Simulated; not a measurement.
# GeF+ (singlet): one geometry, many settings at distance Ge1–F2 = 1.334 Å

Aim: run GeF+ (singlet) at one geometry under a spread of methods and options, and see what each costs and gives.

The runs use an electronic-structure code, Gaussian basis; the settings change from run to run.

41 further runs of the same task are left out: 18 for a known fault of the program, 20 that didn't finish, 3 set aside as unsound or not needed.

## 1. The geometry

The geometry derives from a PBE0/def2-TZVP stationary point (not a proven minimum). One bond is set to the value named and the two fragments are kept rigid. No spin-orbit coupling is included. The filled d shell of Ge may be among the frozen orbitals whatever the setting's name suggests; the logs give the count.

2 atoms, charge 1, spin multiplicity 1.

Atoms are counted from 1 here; the program's logs count them from 0.

Bond lengths: Ge1–F2 1.334 Å.

## 2. CASSCF(4,8)/cc-pVDZ

The input, in.yaml:

```yaml
crystal:
  periodic: [false, false, false]
  atoms:
    - {symbol: Ge, position_ang: [0.000000, 0.000000, 0.000000]}
    - {symbol: F, position_ang: [0.000000, 0.000000, 1.334000]}
basis:
  gaussian: {orbitals: cc-pVDZ}
total_charge: 1
correlation: {active_space: {window: {electrons: 4, orbitals: 8}, states: [{multiplicity: 1, weights: [1, 1]}, {multiplicity: 3, weights: [1]}], root: 0}}
output: {forces: true}
```

The run is started by

```bash
$ dft run in.yaml --threads 1 --pin off --events-out ev --progress --plain --max-ram 2393MiB
```

Output:

```text
Functional definition: HF
  name "HF"
  cite "Fock, Z. Phys. 61, 126 (1930) doi:10.1007/BF01340294"
  parent pbe
  exchange = exact_x
  correlation = 0
762 factors; integrals over basis functions are off by at most 7.8e-8 eV
mean field evaluation 1: about -59159.8693 eV, gradient 6.6e1 eV
mean field evaluation 2: about -59160.0833 eV, gradient 6.5e1 eV
mean field evaluation 4: about -59166.7238 eV, gradient 1.6e0 eV
mean field evaluation 8: about -59166.7944 eV, gradient 7.5e-2 eV
mean field -59166.79445038 eV, -2174.3395913576 hartree, gradient 2.7e-6 eV, S^2 0.000000; 0 other end points of the search recorded, 0 dependent functions left out
reference -59166.79445038 eV, -2174.3395913576 hartree; 20, 20 occupied and 21, 21 virtual orbitals, 762 factors
state -59167.95301691 eV, -2174.3821678923 hartree
state -59160.04648311 eV, -2174.0916081345 hartree
state -59163.03956819 eV, -2174.2016019825 hartree
the calculation of the forces begins
Total energy: -59167.95301691 eV, -2174.3821678923 hartree
Atom 0 at     0.000000     0.000000     0.000000 Å, force     0.000000     0.000000   -37.715516 eV/Å
Atom 1 at     0.000000     0.000000     1.334000 Å, force    -0.000000    -0.000000    37.715516 eV/Å
Dipole moment:     0.001080     0.002561    -0.311079 e Å
```

Run time: 13 s. Hardware: 1 thread of Intel Xeon Platinum 8259CL at 2.50GHz, shared host.

From the report: 784 determinants; active occupations (of the averaged states) 1.98, 1.30, 0.67, 0.02, 0.01, 0.01, 0.01, 0.00.

## 3. MP2 on UHF/cc-pVDZ

The input, in.yaml:

```yaml
crystal:
  periodic: [false, false, false]
  atoms:
    - {symbol: Ge, position_ang: [0.000000, 0.000000, 0.000000]}
    - {symbol: F, position_ang: [0.000000, 0.000000, 1.334000]}
basis:
  gaussian: {orbitals: cc-pVDZ}
total_charge: 1
magnetization: {spin_polarized: true, initial_magnetization: 0}
correlation: {method: mp2, electrons: valence}
output: {forces: true}
```

Same command.

Output, shortened:

```text
Functional definition: HF
  name "HF"
  cite "Fock, Z. Phys. 61, 126 (1930) doi:10.1007/BF01340294"
  parent pbe
[...]
463 factors; integrals over basis functions are off by at most 5.3e-4 eV
[...]
mean field -59166.79431054 eV, -2174.3395862187 hartree, gradient 1.4e-6 eV, S^2 0.000000; 0 other end points of the search recorded, 0 dependent functions left out
10 core orbitals not correlated: weight in the atoms' cores, before any rotation towards them, 1.000 or more for the frozen orbitals, at most 0.000 for the correlated occupied ones
reference -59166.79431054 eV, -2174.3395862187 hartree; 10, 10 occupied and 21, 21 virtual orbitals, 463 factors
second order -6.81413943 eV of doubles, -0.00000000 eV of singles
[...]
Total energy: -59173.60844997 eV, -2174.5900012241 hartree
Atom 0 at     0.000000     0.000000     0.000000 Å, force     0.000000    -0.000000   -38.660795 eV/Å
Atom 1 at     0.000000     0.000000     1.334000 Å, force    -0.000000     0.000000    38.660795 eV/Å
Dipole moment:    -0.000000     0.000000    -0.230325 e Å
```

It took 1.4 s on 1 thread of Intel Xeon Platinum 8259CL at 2.50GHz, shared host.

From the report: ⟨S²⟩ of the determinant 0.000 (pure singlet: 0.00).

## 4. CCSD on RHF/cc-pVTZ-DK

The input, in.yaml:

```yaml
crystal:
  periodic: [false, false, false]
  atoms:
    - {symbol: Ge, position_ang: [0.000000, 0.000000, 0.000000]}
    - {symbol: F, position_ang: [0.000000, 0.000000, 1.334000]}
basis:
  gaussian: {orbitals: cc-pVTZ-DK}
total_charge: 1
magnetization: {spin_polarized: false}
correlation: {method: ccsd, electrons: valence}
output: {forces: true}
```

Same command.

Output, shortened:

```text
Functional definition: HF
  name "HF"
  cite "Fock, Z. Phys. 61, 126 (1930) doi:10.1007/BF01340294"
  parent pbe
[...]
479 factors; integrals over basis functions are off by at most 7.5e-4 eV
[...]
mean field -59763.55930525 eV, -2196.2702952725 hartree, gradient 6.7e-6 eV, S^2 0.000000; 0 other end points of the search recorded, 0 dependent functions left out
10 core orbitals not correlated: weight in the atoms' cores, before any rotation towards them, 1.000 or more for the frozen orbitals, at most 0.000 for the correlated occupied ones
reference -59763.55930525 eV, -2196.2702952725 hartree; 10, 10 occupied and 53, 53 virtual orbitals, 479 factors
second order -10.37445209 eV of doubles, -0.00000000 eV of singles
cycle   1  -10.21773648 eV  change    1.6e-1 eV  update   7.8e-2
[...]
cycle   9  -10.54943547 eV  change   -1.0e-5 eV  update   4.8e-6
[...]
Total energy: -59774.10874072 eV, -2196.6579798753 hartree
Relativity: scalar
Atom 0 at     0.000000     0.000000     0.000000 Å, force    -0.000000    -0.000000   -35.318709 eV/Å
Atom 1 at     0.000000     0.000000     1.334000 Å, force    -0.000000     0.000000    35.318709 eV/Å
Dipole moment:    -0.000000     0.000000    -0.204928 e Å
```

Run time: 4.3 s. Hardware: 1 thread of Intel Xeon Platinum 8259CL at 2.50GHz, shared host.

From the report: correlation -10.5494 eV; T1 0.011; largest double amplitude 0.08.

## 5. CCSD on RHF/aug-cc-pVDZ

Changes to in.yaml since step 4:

```diff
@@ -6,6 +6,6 @@
 basis:
-  gaussian: {orbitals: cc-pVTZ-DK}
+  gaussian: {orbitals: aug-cc-pVDZ}
 total_charge: 1
 magnetization: {spin_polarized: false}
-correlation: {method: ccsd, electrons: valence}
+correlation: {method: ccsd, electrons: outside_noble_gas}
 output: {forces: true}
```

Launched as before.

Output, shortened:

```text
Functional definition: HF
  name "HF"
  cite "Fock, Z. Phys. 61, 126 (1930) doi:10.1007/BF01340294"
  parent pbe
[...]
624 factors; integrals over basis functions are off by at most 6.6e-4 eV
[...]
mean field -59167.59147861 eV, -2174.3688816048 hartree, gradient 9.2e-7 eV, S^2 0.000000; 0 other end points of the search recorded, 0 dependent functions left out
15 core orbitals not correlated: weight in the atoms' cores, before any rotation towards them, 0.534 or more for the frozen orbitals, at most 0.456 for the correlated occupied ones
reference -59167.59147861 eV, -2174.3688816048 hartree; 5, 5 occupied and 39, 39 virtual orbitals, 624 factors
second order -6.71007036 eV of doubles, -0.00000000 eV of singles
cycle   1  -6.79947400 eV  change   -8.9e-2 eV  update   7.3e-2
[...]
cycle   9  -7.03787481 eV  change   -6.9e-6 eV  update   4.1e-6
[...]
Total energy: -59174.62935342 eV, -2174.6275187338 hartree
Atom 0 at     0.000000     0.000000     0.000000 Å, force     0.000000     0.000000   -38.098235 eV/Å
Atom 1 at     0.000000     0.000000     1.334000 Å, force    -0.000000    -0.000000    38.098235 eV/Å
Dipole moment:     0.000000    -0.000000    -0.216280 e Å
```

Run time: 2.6 s. Hardware: 1 thread of Intel Xeon Platinum 8259CL at 2.50GHz, shared host.

From the report: correlation -7.0379 eV; T1 0.014; largest double amplitude 0.09.

## 6. CCSD(T)/pcseg-2

The input, in.yaml:

```yaml
crystal:
  periodic: [false, false, false]
  atoms:
    - {symbol: Ge, position_ang: [0.000000, 0.000000, 0.000000]}
    - {symbol: F, position_ang: [0.000000, 0.000000, 1.334000]}
basis:
  gaussian: {orbitals: pcseg-2, point_charges: [{charge: -0.50, position_ang: [3.559, -0.979, -0.668]}]}
total_charge: 1
magnetization: {spin_polarized: false}
hamiltonian: {xc: {name: PBE0}}
correlation: {method: ccsd_t, electrons: valence, diis_vectors: 1}
output: {forces: true}
```

Launched as before.

Output, shortened:

```text
Functional definition: PBE0
  name "PBE0"
  cite "Adamo & Barone, J. Chem. Phys. 110, 6158 (1999) doi:10.1063/1.478522"
  cite "Perdew, Burke & Ernzerhof, Phys. Rev. Lett. 77, 3865 (1996) doi:10.1103/PhysRevLett.77.3865"
  parent pbe
[...]
479 factors; integrals over basis functions are off by at most 1.2e-3 eV
[...]
mean field -59217.30887270 eV, -2176.1959621380 hartree, gradient 9.4e-7 eV, S^2 0.000000; 0 other end points of the search recorded, 0 dependent functions left out
10 core orbitals not correlated: weight in the atoms' cores, before any rotation towards them, 1.000 or more for the frozen orbitals, at most 0.000 for the correlated occupied ones
reference -59171.38624827 eV, -2174.5083368179 hartree; 10, 10 occupied and 53, 53 virtual orbitals, 479 factors
second order -10.42108132 eV of doubles, -0.36736990 eV of singles
cycle   1  -10.12011956 eV  change    6.5e-1 eV  update   8.8e-2
[...]
cycle  13  -10.49449053 eV  change    5.4e-6 eV  update   2.9e-6
perturbative correction -0.39010995 eV, -0.0143362762 hartree
[...]
Total energy: -59182.27084875 eV, -2174.9083385074 hartree
Atom 0 at     0.000000     0.000000     0.000000 Å, force     0.453453    -0.124735   -36.127539 eV/Å
Atom 1 at     0.000000     0.000000     1.334000 Å, force     0.072991    -0.020078    36.001371 eV/Å
Dipole moment:     0.089934    -0.024739    -0.209006 e Å
```

Wall time 11 s (1 thread of Intel Xeon Platinum 8259CL at 2.50GHz, shared host).

From the report: correlation -10.8846 eV; T1 0.008; largest double amplitude 0.09. The orbitals are Kohn-Sham ones, so correlation energy and T1 don't compare with those on Hartree-Fock orbitals.

## 7. All runs side by side

```
                                                    level         correlated  functions  energy (eV)   time
          CASSCF(4,8)/cc-pVDZ (lowest root of an average)                            41  -59167.9530   13 s
                                       MP2 on UHF/cc-pVDZ            valence         41  -59173.6084  1.4 s
                                   CCSD on RHF/cc-pVTZ-DK            valence         73  -59774.1087  4.3 s
                                  CCSD on RHF/aug-cc-pVDZ  outside noble gas         59  -59174.6294  2.6 s
CCSD(T)/pcseg-2 (beside a point charge, on PBE0 orbitals)            valence         73  -59182.2708   11 s
```

## 8. Summary of results

```
quantity                                                  value
    runs                                                      5
quickest                              MP2 on UHF/cc-pVDZ, 1.4 s
 slowest  CASSCF(4,8)/cc-pVDZ (lowest root of an average), 13 s
```

Total energies in different bases, with other cores or another treatment of relativity can't be set against each other. CASSCF(4,8)/cc-pVDZ (lowest root of an average) took 10 times as long as MP2 on UHF/cc-pVDZ; the jobs differ in more than the method.
